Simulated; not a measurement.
# AlN: scans of the energy surface

This session takes AlN and sets out to measure how stiffly atom 3 (N) is held and see what random moves of the atoms cost.

Computed with an electronic-structure code (DFT PBE, scalar-relativistic, plane waves, PAW, unless a step's input says otherwise).

6 further runs of the same task are left out: 3 that didn't finish, 3 set aside as unsound or not needed.

**1. The structure to begin with**

Symmetry: P6_3mc, No. 186, hexagonal system. The conventional cell has a = 3.130 Å, b = 3.130 Å, c = 5.018 Å, α = 90.00°, β = 90.00°, γ = 120.00°. Around Al (site symmetry 3m) lie 4 N at 1.90 to 1.91 Å. Around N (site symmetry 3m) lie 4 Al at 1.90 to 1.91 Å.

As a file:

```cif
data_structure
_symmetry_space_group_name_H-M 'P6_3mc'
_symmetry_Int_Tables_number 186
_cell_length_a 3.1302
_cell_length_b 3.1302
_cell_length_c 5.0180
_cell_angle_alpha 90.000
_cell_angle_beta 90.000
_cell_angle_gamma 120.000
_cell_volume 42.58
loop_
_atom_site_label
_atom_site_type_symbol
_atom_site_symmetry_multiplicity
_atom_site_Wyckoff_symbol
_atom_site_fract_x
_atom_site_fract_y
_atom_site_fract_z
_atom_site_occupancy
Al1 Al 2 b 0.33333 0.66667 0.00173 1
N1 N 2 b 0.33333 0.66667 0.38327 1
```

This cell was relaxed beforehand with the same method: volume 10.65 Å³/atom, gap on the mesh 4.03 eV.

**2. Zero of energy**

Reference values: F = -1848.5080 eV; pressure 0.00 GPa; largest force 0.000 eV/Å; gap on the mesh 4.03 eV. It was computed beforehand with the settings of the runs below.

**3. The scan: moving one atom along a line**

Atom 3 (N) is moved by x along the Cartesian unit vector (0.707, 0.707, 0.000); the cell and all other atoms stay fixed. Forces below are components along that vector, summed over the moved atoms. In a periodic cell its images move with it.

**4. x = -0.600 Å**

The input, input.yaml:

```yaml
crystal:
  lattice:
    - [3.1302395629, 0.0, 0.0]
    - [-1.5651197815, 2.7108669814, 0.0]
    - [0.0, 0.0, 5.0179796548]
  atoms:
    - { symbol: Al, position: [0.3333333333, 0.6666666667, 0.0017287175] }
    - { symbol: Al, position: [0.6666666667, 0.3333333333, 0.5017287175] }
    - { symbol: "N", position: [0.1195436123, 0.5101617287, 0.3832712825] }
    - { symbol: "N", position: [0.6666666667, 0.3333333333, 0.8832712825] }
basis:
  ecutwfc: 420
kpoints:
  mp_grid: { grid: [12, 12, 6] }
hamiltonian:
  xc: pbe
scf:
  occupations: { method: gaussian, width: 0.05 }
output:
  forces: true
  stress: true
  eigenvalues: true
```

Started as:

```bash
> dft run input.yaml --threads 1 --pin off --max-ram 2560MiB --backend cpu --events-out ev --progress --plain --runs-dir out
```

What it wrote (excerpt; [...] marks lines left out):

```text
Warning: RAYON_NUM_THREADS=1 ignored (pool sized by the plan → 1); use --threads N
[...]
Pseudopotentials: kind: paw
Pseudopotential: Al, paw, valence charge 3, recommended cutoff 420 eV (normal), Al.paw
Pseudopotential: N, paw, valence charge 5, recommended cutoff 420 eV (normal), N.paw
Functional definition: PBE
[...]
Crystal: 4 atoms, lattice volume = 42.581 Å³
Basis set: ecut = 420 eV, 833 PW (Γ), exchange–correlation on 48×48×72 points (8 copies of the dense FFT grid, shifted against one another)
Bands: 12, of which v1, the nominal top of the filled ones, is band 8 counted from 1 (7 counted from 0)
Symmetry: 1 space group operations
Space group: P1 (ITA 1), of the structure as read, at distance tolerance 3.5e-5 Å
[...]
SCF converged after 6 iterations
Free energy (F): -1843.256411 eV
[...]
E sigma→0 (E₀):  -1843.256411 eV
Fermi energy:    8.834509 eV
[...]
--- Forces (eV/Å), atoms counted from 1 ---
  atom   1  Al    -0.57229361    -0.63987314     0.63001802
  atom   2  Al   -23.22649299    -9.86146748    11.25194440
  atom   3  N     24.39693636    10.80696617   -11.68321270
  atom   4  N     -0.59814606    -0.30562110    -0.19877633
[...]
--- Stress (GPa, compression-positive) ---
       84.307394      37.645558     -48.013357
       37.645517       8.661820     -18.185000
      -48.013384     -18.185106      23.380441
  P = ⅓ Tr σ = 38.7832 GPa (387.832 kbar)
--- Band table (eV; the first three rows and the last of 436) ---
  k-point 0: bands = ["-8.1558", "-6.0657", "1.0054", "5.5454", "6.2399", "6.4682", "6.8434", "7.1641", "10.5049", "13.2497", "16.0231", "17.6784"]
[...]
```

Run time: 22 s. Hardware: 1 thread of Arm Neoverse V1, shared host; peak memory 0.52 GiB.

**5. x = 0.400 Å**

Edit input.yaml of step 4 so:

```diff
@@ -8,3 +8,3 @@
     - { symbol: Al, position: [0.6666666667, 0.3333333333, 0.5017287175] }
-    - { symbol: "N", position: [0.1195436123, 0.5101617287, 0.3832712825] }
+    - { symbol: "N", position: [0.475859814, 0.771003292, 0.3832712825] }
     - { symbol: "N", position: [0.6666666667, 0.3333333333, 0.8832712825] }
```

Started as:

```bash
> dft run input.yaml --threads 1 --pin off --max-ram 2560MiB --backend cpu --events-out ev --progress --plain --runs-dir out
```

What it wrote (excerpt; [...] marks lines left out):

```text
[...]
SCF converged after 6 iterations
Free energy (F): -1847.563381 eV
[...]
E sigma→0 (E₀):  -1847.563381 eV
Fermi energy:    9.037560 eV
[...]
--- Forces (eV/Å), atoms counted from 1 ---
  atom   1  Al     0.43727192     0.42794691     0.26807850
  atom   2  Al     0.41375172     4.54565562     1.76126459
  atom   3  N     -0.91752267    -5.17649279    -1.98222523
  atom   4  N      0.06649582     0.20288529    -0.04714735
[...]
--- Stress (GPa, compression-positive) ---
       -2.233117      -9.333794      -1.512709
       -9.333741      22.301859       7.348164
       -1.512583       7.348096       2.732006
  P = ⅓ Tr σ = 7.6002 GPa (76.002 kbar)
--- Band table (eV; the first three rows and the last of 436) ---
  k-point 0: bands = ["-8.1335", "-6.0572", "1.0412", "5.4728", "6.3414", "6.6364", "6.7876", "7.3689", "10.7062", "13.3433", "16.7961", "17.5620"]
[...]
```

It took 21 s on 1 thread of Arm Neoverse V1, shared host; peak memory 0.52 GiB.

**6. At x = -0.200 Å**

Edit input.yaml of step 5 so:

```diff
@@ -8,3 +8,3 @@
     - { symbol: Al, position: [0.6666666667, 0.3333333333, 0.5017287175] }
-    - { symbol: "N", position: [0.475859814, 0.771003292, 0.3832712825] }
+    - { symbol: "N", position: [0.262070093, 0.614498354, 0.3832712825] }
     - { symbol: "N", position: [0.6666666667, 0.3333333333, 0.8832712825] }
@@ -22 +22,5 @@
   eigenvalues: true
+  write_density: true
+  write_potential: true
+  elf: true
+  volumetric_format: npy
```

Started as:

```bash
> dft run input.yaml --threads 1 --pin off --max-ram 2560MiB --backend cpu --events-out ev --progress --plain --runs-dir out
```

What it wrote:

```text
Warning: RAYON_NUM_THREADS=1 ignored (pool sized by the plan → 1); use --threads N
Engine: dft, aarch64-unknown-linux-gnu
Pseudopotentials: kind: paw
Pseudopotential: Al, paw, valence charge 3, recommended cutoff 420 eV (normal), Al.paw
Pseudopotential: N, paw, valence charge 5, recommended cutoff 420 eV (normal), N.paw
Functional definition: PBE
  parameter kappa = 0.804
  parameter beta = 0.06672455060314922
  exchange = pbe_x(kappa = kappa, mu = beta*pi^2/3)
  correlation = pbe_c(beta = beta)
Crystal: 4 atoms, lattice volume = 42.581 Å³
Basis set: ecut = 420 eV, 833 PW (Γ), exchange–correlation on 48×48×72 points (8 copies of the dense FFT grid, shifted against one another)
Bands: 12, of which v1, the nominal top of the filled ones, is band 8 counted from 1 (7 counted from 0)
Symmetry: 1 space group operations
Space group: P1 (ITA 1), of the structure as read, at distance tolerance 3.5e-5 Å
k-points: 436 of 864 (time reversal used)
Non-local potential: Al, projectors of the file, l = 0: 2, l = 1: 2, l = 2: 1
Non-local potential: N, projectors of the file, l = 0: 2, l = 1: 2, l = 2: 1
PAW form: soft (Blöchl's): semilocal exchange-correlation on the pseudo side does not see the compensation charge
PAW one-centre angular grid: Al, 110 points (default); XC on 64 Gauss nodes
PAW one-centre angular grid: N, 110 points (default); XC on 64 Gauss nodes
Initial density: superposition of atomic densities (neutral atoms: chi_scale 0, normalization atom), corrected by the library's trained network
Initial wavefunctions: pseudopotential atomic-orbital guess
Functional: x = pbe(κ = 0.804, μ = 0.2195149727645171), c = pbe(β = 0.06672455060314922)
SCF iter   1: F=—  HF=-1848.150529 eV  |F-HF|=—  |Δ(HF+E_count)|=         —  Δρ=1.03e-3  dr2=2.53e-4  ethr=1.77e-3  ⟨swp⟩=5.5  Hψ=34105  notcnv=0
preconditioner: auto → none  [insulator: Δε(μ)=3.884 eV  Ē_g=12.927 eV  σ=0.050 eV  W_gap=1.00  n_scr=2 (ndim 8)  ℏωp=22.8 eV  f_vac=0.000  D(μ)=0.00/eV (n_scr^D=0)  ε∞_Penn≈4.1]
SCF iter   2: F=—  HF=-1848.150889 eV  |F-HF|=—  |Δ(HF+E_count)|=   3.60e-4  Δρ=4.77e-4  dr2=3.85e-5  ethr=1.58e-6  ⟨swp⟩=2.5  Hψ=11839  notcnv=0
SCF iter   3: F=—  HF=-1848.150853 eV  |F-HF|=—  |Δ(HF+E_count)|=   3.59e-5  Δρ=7.86e-5  dr2=1.49e-6  ethr=2.40e-7  ⟨swp⟩=2.4  Hψ=8948  notcnv=0
SCF iter   4: F=—  HF=-1848.150856 eV  |F-HF|=—  |Δ(HF+E_count)|=   2.70e-6  Δρ=2.10e-5  dr2=2.86e-7  ethr=9.33e-9  ⟨swp⟩=2.0  Hψ=7848  notcnv=0
iter 5 did not close the SCF: its close was put off for the readings that it lacked (scf_convergence_deferred on its scf_iter line)
SCF iter   5: F=-1848.150856 eV  HF=-1848.150856 eV  |F-HF|=1.55e-9  |Δ(HF+E_count)|=   5.17e-8  Δρ=6.54e-6  dr2=1.67e-8  ethr=1.79e-9  ⟨swp⟩=2.1  Hψ=7690  notcnv=0
SCF iter   6: F=-1848.150856 eV  HF=-1848.150856 eV  |F-HF|=4.70e-10  |Δ(HF+E_count)|=   7.48e-9  Δρ=1.43e-6  dr2=4.72e-10  ethr=1.04e-10  ⟨swp⟩=4.5  Hψ=25741  notcnv=0
SCF 1 converged in 6 iterations: F = -1848.150856 eV  dr2 = 4.72e-10
SCF converged after 6 iterations
Free energy (F): -1848.150856 eV
Harris-Foulkes:  -1848.150856 eV  (|F-HF|=4.70e-10)
Internal energy: -1848.150856 eV  (E = F + TS)
E sigma→0 (E₀):  -1848.150856 eV
Fermi energy:    8.973139 eV
--- Per-component energies (eV) ---
  E_band       = 27.768855
  E_kinetic    = 317.885804
  E_local      = -453.798779  (includes V_loc(G=0)·N_el)
  E_nonlocal   = 110.927361
  E_hartree    = 157.341838
  E_xc         = -203.338542
  E_vxc        = -215.475645  (∫ρ·V_xc dr)
  E_paw        = -1190.246661  (= ΣΔE_a)
  E_vpaw       = -46.453979  (= ΣTr[D̂ρ^β])
  E_aug_tail   = 0.000197  (compensation charges beyond the density's cutoff)
  E_ewald      = -586.922073
  E_smearing   = -0.000000  (= −TS)
  E_closure    = -0.000000  (closes the sum)
  Σ components = -1848.150856   (vs F -1848.150856, Δ=0.00e0)
--- Forces (eV/Å), atoms counted from 1 ---
  atom   1  Al    -0.21153535    -0.21260095     0.08299077
  atom   2  Al    -2.95154676    -1.95625399     0.68875047
  atom   3  N      3.29648167     2.26773021    -0.75677357
  atom   4  N     -0.13339124    -0.09886899    -0.01502050
  max |Σ_I F_I| component: 5.28e-5 eV/Å
--- Stress (GPa, compression-positive) ---
        9.600080       6.857791      -5.034066
        6.857770      -1.931966      -2.930393
       -5.034050      -2.930549       1.131700
  P = ⅓ Tr σ = 2.9333 GPa (29.333 kbar)
--- Band table (eV; the first three rows and the last of 436) ---
  k-point 0: bands = ["-8.1225", "-6.0458", "1.0405", "5.7811", "6.2949", "6.6431", "6.8340", "7.0300", "10.9163", "13.4165", "17.1687", "17.7919"]
  k-point 1: bands = ["-8.0189", "-6.2444", "1.3999", "5.7995", "6.3029", "6.3524", "6.6690", "6.8485", "11.4114", "13.4694", "17.0094", "17.8718"]
  k-point 2: bands = ["-7.7191", "-6.7193", "2.3463", "5.0259", "5.9838", "6.3611", "6.5113", "6.7986", "12.3513", "13.4949", "16.8135", "17.8720"]
  k-point 435: bands = ["-5.8729", "-5.8520", "1.4367", "1.5030", "5.2517", "5.4690", "5.5647", "5.7903", "12.1920", "12.2543", "15.8261", "16.0298"]
```

Wall time 29 s (1 thread of Arm Neoverse V1, shared host); peak memory 0.51 GiB.

Density in a lattice plane of the grid's cell (edges 3.13 and 5.02 Å, at 0.333 of the third edge), which holds Al and N.

Ten even steps from '0' (0.06 e/Å³) to '9' (3.59 e/Å³):
```
00000124788631
00000125999842
00000125899741
00000013677521
00000011333210
00000001111100
00000000000000
00000000000000
00000000000000
11110000000000
11111000000001
12211100000001
12211000000001
11110000000000
00000000000000
00000000000000
00000000000000
00000000000000
00000001111100
00000012344311
```
Columns run along the first of these edges and rows up along the second, over one cell in 14 and 20 even steps from the bottom left corner. Atoms in the plane (fractional): Al at (0.67, 0.50), N at (0.67, 0.88).

ELF in the same plane.

Ten even steps from ' ' (0.02) to '@' (0.87):
```
%%==::::**%%@@@@##++**%%@@@@
%%==::::**%%@@@@++..::**@@@@
##==..::++%%@@%%++::--##@@@@
**--....==##%%@@%%##%%%%@@%%
==..  ..::++##@@@@@@@@@@%%**
::      ..--**%%@@@@@@@@##==
............--++######**==::
::------::::................
********++==::            ==
%%%%%%%%%%##==          ::##
@@@@@@%%%%%%**..        ==%%
@@@@@@%%%%%%**--      ::##@@
@@%%%%%%%%##**--..  ..==##%%
%%%%%%####**==::..  ..--++##
**####**++==::..    ....--++
--++++++--::..          ..::
..::--::::..................
..........::--==++++++==--::
==::....--++####%%%%%%####**
##--..::++##@@@@@@%%@@@@@@%%
```
Columns run along the first of these edges and rows up along the second, over one cell in 14 and 20 even steps from the bottom left corner. Atoms in the plane (fractional): Al at (0.67, 0.50), N at (0.67, 0.88).

Both are smooth fields of the valence electrons: close to the nuclei they are not physical.

The highest ELF values outside the cores: 0.89 on the N–Al line, 0.7 Å from N.

**7. x = 0.600 Å**

Edit input.yaml of step 6 so:

```diff
@@ -8,3 +8,3 @@
     - { symbol: Al, position: [0.6666666667, 0.3333333333, 0.5017287175] }
-    - { symbol: "N", position: [0.262070093, 0.614498354, 0.3832712825] }
+    - { symbol: "N", position: [0.5471230544, 0.8231716046, 0.3832712825] }
     - { symbol: "N", position: [0.6666666667, 0.3333333333, 0.8832712825] }
@@ -22,5 +22 @@
   eigenvalues: true
-  write_density: true
-  write_potential: true
-  elf: true
-  volumetric_format: npy
```

Started as:

```bash
> dft run input.yaml --threads 1 --pin off --max-ram 2560MiB --backend cpu --events-out ev --progress --plain --runs-dir out
```

What it wrote (excerpt; [...] marks lines left out):

```text
Warning: RAYON_NUM_THREADS=1 ignored (pool sized by the plan → 1); use --threads N
[...]
Pseudopotentials: kind: paw
Pseudopotential: Al, paw, valence charge 3, recommended cutoff 420 eV (normal), Al.paw
Pseudopotential: N, paw, valence charge 5, recommended cutoff 420 eV (normal), N.paw
Functional definition: PBE
[...]
Crystal: 4 atoms, lattice volume = 42.581 Å³
[...]
  atom   3  N      0.94720736    -8.96279133    -4.03221595
  atom   4  N      0.00124531     0.30238325    -0.10510768
[...]
--- Stress (GPa, compression-positive) ---
        0.452875     -17.187312      -6.997162
      -17.187315      38.059510      14.038142
       -6.997033      14.038035       6.438931
  P = ⅓ Tr σ = 14.9838 GPa (149.838 kbar)
--- Band table (eV; the first three rows and the last of 436) ---
  k-point 0: bands = ["-8.1372", "-6.0605", "1.0532", "5.3011", "6.3021", "6.6192", "6.8685", "7.6162", "10.4083", "13.2878", "16.3991", "17.4212"]
[...]
```

It took 21 s on 1 thread of Arm Neoverse V1, shared host; peak memory 0.52 GiB.

**8. x = -0.400 Å**

Edit input.yaml of step 7 so:

```diff
@@ -8,3 +8,3 @@
     - { symbol: Al, position: [0.6666666667, 0.3333333333, 0.5017287175] }
-    - { symbol: "N", position: [0.5471230544, 0.8231716046, 0.3832712825] }
+    - { symbol: "N", position: [0.1908068526, 0.5623300414, 0.3832712825] }
     - { symbol: "N", position: [0.6666666667, 0.3333333333, 0.8832712825] }
```

Started as:

```bash
> dft run input.yaml --threads 1 --pin off --max-ram 2560MiB --backend cpu --events-out ev --progress --plain --runs-dir out
```

What it wrote (excerpt; [...] marks lines left out):

```text
[...]
SCF converged after 6 iterations
Free energy (F): -1846.717724 eV
[...]
E sigma→0 (E₀):  -1846.717724 eV
Fermi energy:    8.950110 eV
[...]
--- Forces (eV/Å), atoms counted from 1 ---
  atom   1  Al    -0.41680937    -0.43107429     0.31165484
  atom   2  Al    -9.49509683    -4.89798592     3.59211547
  atom   3  N     10.25164680     5.53406790    -3.83134587
  atom   4  N     -0.33972919    -0.20500286    -0.07246440
[...]
--- Stress (GPa, compression-positive) ---
       33.789319      18.848357     -18.136252
       18.848372       1.769987      -8.166911
      -18.136212      -8.167008       6.738798
  P = ⅓ Tr σ = 14.0994 GPa (140.994 kbar)
--- Band table (eV; the first three rows and the last of 436) ---
  k-point 0: bands = ["-8.1480", "-6.0733", "1.0220", "5.5236", "6.3201", "6.5525", "6.8948", "7.1537", "10.7465", "13.3269", "16.6337", "17.6916"]
[...]
```

Wall time 22 s (1 thread of Arm Neoverse V1, shared host); peak memory 0.52 GiB.

**9. Changing settings: pseudopotentials.kind paw, pseudopotentials.source jth**

Edit input.yaml of step 8 so:

```diff
@@ -16,2 +16,3 @@
   xc: pbe
+  pseudopotentials: { kind: paw, source: jth }
 scf:
@@ -20,3 +21,3 @@
   forces: true
+  eigenvalues: true
   stress: true
-  eigenvalues: true
```

Started as:

```bash
> dft run input.yaml --threads 1 --pin off --max-ram 2560MiB --backend cpu --events-out ev --progress --plain --runs-dir out
```

What it wrote (excerpt; [...] marks lines left out):

```text
Warning: basis.ecutwfc = 420 eV is below the records' recommended 1320 eV, and the density's cutoff is lower with it unless basis.ecutrho_ratio is high enough to keep the records' density cutoff: compare with a run at a higher cutoff
Warning: <dir> the checks of this Al dataset prove no rule for summing its radial tables, as where they were carried onto another mesh than they were made on, and Gregory's rule is taken, under which a leading mesh point left out moves its sums only by what lay on the interval it spanned. [...]
Warning: <dir> the checks of this N dataset prove no rule for summing its radial tables, as where they were carried onto another mesh than they were made on, and Gregory's rule is taken, under which a leading mesh point left out moves its sums only by what lay on the interval it spanned. [...]
Warning: RAYON_NUM_THREADS=1 ignored (pool sized by the plan → 1); use --threads N
[...]
SCF converged after 9 iterations
Free energy (F): -1845.366817 eV
[...]
E sigma→0 (E₀):  -1845.366817 eV
Fermi energy:    8.928236 eV
[...]
--- Forces (eV/Å), atoms counted from 1 ---
  atom   1  Al    -0.40861009    -0.42366376     0.34683750
  atom   2  Al    -9.70431989    -5.00619407     3.61408811
  atom   3  N     10.41931160     5.62986699    -3.88911702
  atom   4  N     -0.30646479    -0.19999825    -0.07164089
[...]
--- Stress (GPa, compression-positive) ---
       35.879733      19.274518     -18.669565
       19.274518       3.028839      -8.447626
      -18.669565      -8.447625       7.636360
  P = ⅓ Tr σ = 15.5150 GPa (155.150 kbar)
--- Band table (eV; the first three rows and the last of 436) ---
  k-point 0: bands = ["-8.2345", "-6.1742", "0.9948", "5.5499", "6.3273", "6.5689", "6.9040", "7.1660", "10.6905", "13.2915", "16.6969", "17.6862"]
[...]
```

Wall time 31 s (1 thread of Arm Neoverse V1, shared host); peak memory 0.5 GiB.

```tsv
run	ending	energy change	pressure (GPa)	gap (eV)	force (eV/Å)	cycles	time
step 8	converged	-	14.1	3.59	12.26	6	22 s
variant	converged	not comparable	15.5	3.52	12.47	9	31 s
```

A change of potentials puts the total energy on another scale; the pressure goes from 14.1 to 15.5 GPa, the gap on the mesh goes from 3.59 to 3.52 eV and the largest force goes from 12.26 to 12.47 eV/Å. The cutoff is far under what these potentials recommend, so these values carry a basis error that can be large. Cost: 9 SCF cycles against 6, 31 s against 22 s.

(Continued in part 2 of 4.)
